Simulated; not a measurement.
**Zr: stress in a strained cell**

Aim: deform Zr (equal xx and yy strain of -1 %) and compute stress, forces and field gradients with LAPW, PAW and all-electron datasets made for the crystal.

Method: DFT PBE, scalar-relativistic.

## (1) The starting structure

The structure is cubic, space group Im-3m (No. 229). The conventional cell has a = 3.620 Å, b = 3.620 Å, c = 3.620 Å, α = 90.00°, β = 90.00°, γ = 90.00°. Zr (site symmetry m-3m) has 8 Zr at 3.14 Å as nearest neighbours.

As a file:

```
CELL_PARAMETERS angstrom
-1.81000 1.81000 1.81000
1.81000 -1.81000 1.81000
1.81000 1.81000 -1.81000
ATOMIC_POSITIONS crystal
Zr 0.00000 0.00000 0.00000
```

## (2) The deformed structure

Space group Im-3m before, I4/mmm after.

## (3) All-electron LAPW

input.yaml

```yaml
crystal:
  lattice:
    - [-1.7919, 1.7919, 1.81]
    - [1.7919, -1.7919, 1.81]
    - [1.7919, 1.7919, -1.81]
  atoms:
    - { symbol: Zr, position: [0.0, 0.0, 0.0] }
kpoints:
  mp_grid: { grid: [14, 14, 14] }
  band_path:
    path:
      - [0.0, 0.0, 0.0]
      - [0.0, 0.0, 0.5]
      - [0.25, 0.25, 0.25]
      - [0.0, 0.5, 0.0]
      - [0.0, 0.0, 0.0]
      - [0.5, 0.5, -0.5]
      - [0.495025, 0.504975, -0.495025]
      - [-0.495025, 0.495025, 0.495025]
      - [0.0, 0.0, 0.0]
    npoints: 5
scf:
  occupations: { method: fermi_dirac, width: 0.08 }
hamiltonian:
  xc: pbe
  pseudopotentials: { kind: all_electron, lapw: { basis_error: 0.0005 } }
output:
  forces: true
  stress: true
  eigenvalues: true
```

On the command line:

```sh
$ dft run input.yaml --threads 1 --pin off --max-ram 3072MiB --backend cpu --events-out ev --progress --plain --runs-dir out
```

The log of the run, cut to the lines that bear on the results:

```text
LAPW: plane waves up to 7.143 Å⁻¹, error target 5.0e-4 eV per atom; small_component_spin mean_spin; Zr in spheres of 1.557 Å, 28 of its electrons in bands, Dirac shells []
[...]
Pseudopotentials: kind: all_electron
Pseudopotential: Zr, LAPW, valence charge 28, Koelling and Harmon's equation, gaussian nucleus
Functional definition: PBE
[...]
Crystal: 1 atoms, lattice volume = 23.247 Å³
Basis set: ecut = 194.41894881688026 eV, 141 PW (Γ), exchange–correlation at level 2
Bands: 18, of which v1, the nominal top of the filled ones, is band 14 counted from 1 (13 counted from 0)
Symmetry: 16 space group operations
Space group: I4/mmm (ITA 139), of the structure as read, at distance tolerance 2.9e-5 Å
k-points: 244 of 2744
[...]
SCF iter   1: F=—  HF=-97927.110800 eV  |F-HF|=—  |Δ(HF+E_count)|=         —  Δρ=1.39e-2  dr2=4.01e-2  ethr=1.41e-4  ⟨swp⟩=3.0  Hψ=28345  notcnv=0
[...]
the basis was enlarged: its passes take 170.6 KiB over the memory plan, 1 of 1 planned eigensolver slots
[...]
SCF iter   7: F=-97927.045545 eV  HF=-97927.045545 eV  |F-HF|=5.24e-10  |Δ(HF+E_count)|=   1.02e-7  Δρ=9.93e-6  dr2=1.45e-8  ethr=6.76e-9  ⟨swp⟩=2.0  Hψ=13076  notcnv=0
[...]
NSCF: frozen V_eff on 41 k-points
SCF converged after 7 iterations
Free energy (F): -97927.045545 eV
[...]
E sigma→0 (E₀):  -97927.025748 eV
Entropy (-TS):   -0.039594 eV (-39.594 meV/atom)
Fermi energy:    15.513956 eV
[...]
--- Forces (eV/Å), atoms counted from 1 ---
  atom   1  Zr     0.00000000    -0.00000000    -0.00000000
[...]
--- Stress (GPa, compression-positive) ---
       -1.449409       0.000000       0.000000
        0.000000      -1.449409      -0.000000
        0.000000      -0.000000      -1.348168
  P = ⅓ Tr σ = -1.4157 GPa (-14.157 kbar)
--- Band table (eV; the first three rows and the last of 244) ---
  k-point 0: bands = ["-295.7246", "-295.7246", "-295.7242", "-152.8795", "-152.8794", "-152.8772", "-152.8766", "-152.8766", "-32.9627", "-10.4809", "-10.4801", "-10.4801", "10.1506", "16.6054", "16.6054", "16.7028", "19.0444", "19.1761"]
[...]
```

It took 18 s on 1 thread of Arm Neoverse V2, shared host; peak memory 0.38 GiB.

Read from it: pressure -1.42 GPa; no gap.

## (4) Frozen-core PAW

input.yaml

```yaml
crystal:
  lattice:
    - [-1.7919, 1.7919, 1.81]
    - [1.7919, -1.7919, 1.81]
    - [1.7919, 1.7919, -1.81]
  atoms:
    - { symbol: Zr, position: [0.0, 0.0, 0.0] }
kpoints:
  mp_grid: { grid: [14, 14, 14] }
scf:
  occupations: { method: fermi_dirac, width: 0.08 }
hamiltonian:
  xc: pbe
  pseudopotentials: { kind: paw }
output:
  forces: true
  stress: true
  eigenvalues: true
  efg: { contact_densities: true }
```

On the command line:

```sh
$ dft run input.yaml --threads 1 --pin off --max-ram 3072MiB --backend cpu --events-out ev --progress --plain --runs-dir out
```

The log of the run, cut to the lines that bear on the results:

```text
Zr: output.efg is read without spin–orbit coupling, which moves field gradients at and beside such atoms by some per cent and up to a factor of two; PAW files take it under magnetization.noncollinear and magnetization.spin_orbit
[...]
Pseudopotentials: kind: paw
Pseudopotential: Zr, paw, valence charge 12, recommended cutoff 420 eV (normal)
[... 1 set-up line as earlier in the session ...]
[...]
Crystal: 1 atoms, lattice volume = 23.247 Å³
Basis set: ecut = 420 eV, 447 PW (Γ), exchange–correlation on 48×48×48 points (8 copies of the dense FFT grid, shifted against one another)
Bands: 10, of which v1, the nominal top of the filled ones, is band 6 counted from 1 (5 counted from 0)
[... 2 set-up lines as earlier in the session ...]
k-points: 244 of 2744
[...]
SCF converged after 6 iterations
Free energy (F): -4183.769655 eV
[...]
E sigma→0 (E₀):  -4183.749863 eV
Entropy (-TS):   -0.039583 eV (-39.583 meV/atom)
Fermi energy:    13.745285 eV
[...]
--- Forces (eV/Å), atoms counted from 1 ---
  atom   1  Zr    -0.00000000     0.00000000     0.00000000
[...]
--- Stress (GPa, compression-positive) ---
       -1.473891       0.000000       0.000000
        0.000000      -1.473891      -0.000000
        0.000000       0.000000      -1.372416
  P = ⅓ Tr σ = -1.4401 GPa (-14.401 kbar)
--- PAW observables at the nuclei: V_zz in 10²¹ V/m², potentials from the cell's mean, atoms counted from 1 ---
  atom   1  Zr V_zz =    -0.057506   η = 0.0000   by run symmetry: allowed
            electrostatic potential = -5928.292606 V   contact ρ = 490534.699364 e/Å³
--- Band table (eV; the first three rows and the last of 244) ---
  k-point 0: bands = ["-34.7310", "-12.2488", "-12.2481", "-12.2481", "8.3819", "14.8366", "14.8366", "14.9341", "17.2756", "17.4073"]
[...]
```

Run time: 3.6 s. Hardware: 1 thread of Arm Neoverse V2, shared host; peak memory 0.37 GiB.

Result: pressure -1.44 GPa; no gap; Vzz Zr -0.06 (η = 0.00) (10²¹ V/m²).

## (5) All-electron PAW on datasets made for the crystal

Changes to input.yaml since step 4:

```diff
@@ -13,3 +13,3 @@
   xc: pbe
-  pseudopotentials: { kind: paw }
+  pseudopotentials: { kind: all_electron, datasets: crystal }
 output:
```

On the command line:

```sh
$ dft run input.yaml --threads 1 --pin off --max-ram 3072MiB --backend cpu --events-out ev --progress --plain --runs-dir out
```

The log of the run, cut to the lines that bear on the results:

```text
[...]
band count auto-derived: 11 (N_el = 12.0; filled up to band 6; 10 by the electrons, moments and atoms)
Zr: output.efg is read without spin–orbit coupling, which moves field gradients at and beside such atoms by some per cent and up to a factor of two; PAW files take it under magnetization.noncollinear and magnetization.spin_orbit
[...]
[... 1 set-up line as earlier in the session ...]
Pseudopotential: Zr, paw, valence charge 12, recommended cutoff 240 eV (normal), Koelling and Harmon's equation, gaussian nucleus
[... 1 set-up line as earlier in the session ...]
[...]
Crystal: 1 atoms, lattice volume = 23.247 Å³
Basis set: ecut = 240 eV, 201 PW (Γ), exchange–correlation on 32×32×32 points (8 copies of the dense FFT grid, shifted against one another)
Bands: 11, of which v1, the nominal top of the filled ones, is band 6 counted from 1 (5 counted from 0)
[... 1 set-up line as earlier in the session ...]
[...]
In the spheres:  the bands' charges fall short by 3.1e-7 e at most (sound up to 1e-3)
Fermi energy:    15.514003 eV
[...]
  The terms above E_closure are by the made datasets' own strengths, without shells solved beside the bands.
--- Forces (eV/Å), atoms counted from 1 ---
  atom   1  Zr    -0.00000000     0.00000000     0.00000000
[...]
--- Stress (GPa, compression-positive) ---
       -1.448478       0.000000       0.000000
        0.000000      -1.448478      -0.000000
        0.000000      -0.000000      -1.347130
  P = ⅓ Tr σ = -1.4147 GPa (-14.147 kbar)
--- PAW observables at the nuclei: V_zz in 10²¹ V/m², potentials from the cell's mean, atoms counted from 1 ---
  atom   1  Zr V_zz =    -0.057171   η = 0.0000   by run symmetry: allowed
            electrostatic potential = -5928.289523 V   contact ρ = 490601.484551 e/Å³
--- Band table (eV; the first three rows and the last of 244) ---
  k-point 0: bands = ["-32.9625", "-10.4806", "-10.4799", "-10.4799", "10.1506", "16.6055", "16.6055", "16.7029", "19.0445"]
[...]
```

Wall time 7.5 s (1 thread of Arm Neoverse V2, shared host); peak memory 0.38 GiB.

This run gives: pressure -1.41 GPa; no gap; Vzz Zr -0.06 (η = 0.00) (10²¹ V/m²).

## (6) Side by side

Stress (GPa, compression positive):

```csv
method,xx,yy,zz,yz,xz,xy
LAPW,-1.45,-1.45,-1.35,0.00,0.00,0.00
PAW,-1.47,-1.47,-1.37,0.00,0.00,0.00
crystal datasets,-1.45,-1.45,-1.35,0.00,0.00,0.00
```

```
          method  pressure (GPa)  Vzz Zr (10²¹ V/m²)  SCF cycles, all passes
            LAPW           -1.42                   –                       7
             PAW           -1.44               -0.06                       6
crystal datasets           -1.41               -0.06                       6
```

## (7) Results

```
                                 quantity                                              value
                                 pressure  LAPW -1.42, PAW -1.44, crystal datasets -1.41 GPa
largest shear or deviatoric stress (LAPW)                                           0.07 GPa
```

What this shows: The largest part of the stress beyond the pressure is 0.07 GPa in size, in the zz component. No run of the undeformed cell stands beside it, so the pressure holds what the given cell had before the change. PAW: stress within 0.02 GPa of LAPW. Crystal datasets: stress within 0.01 GPa of LAPW.
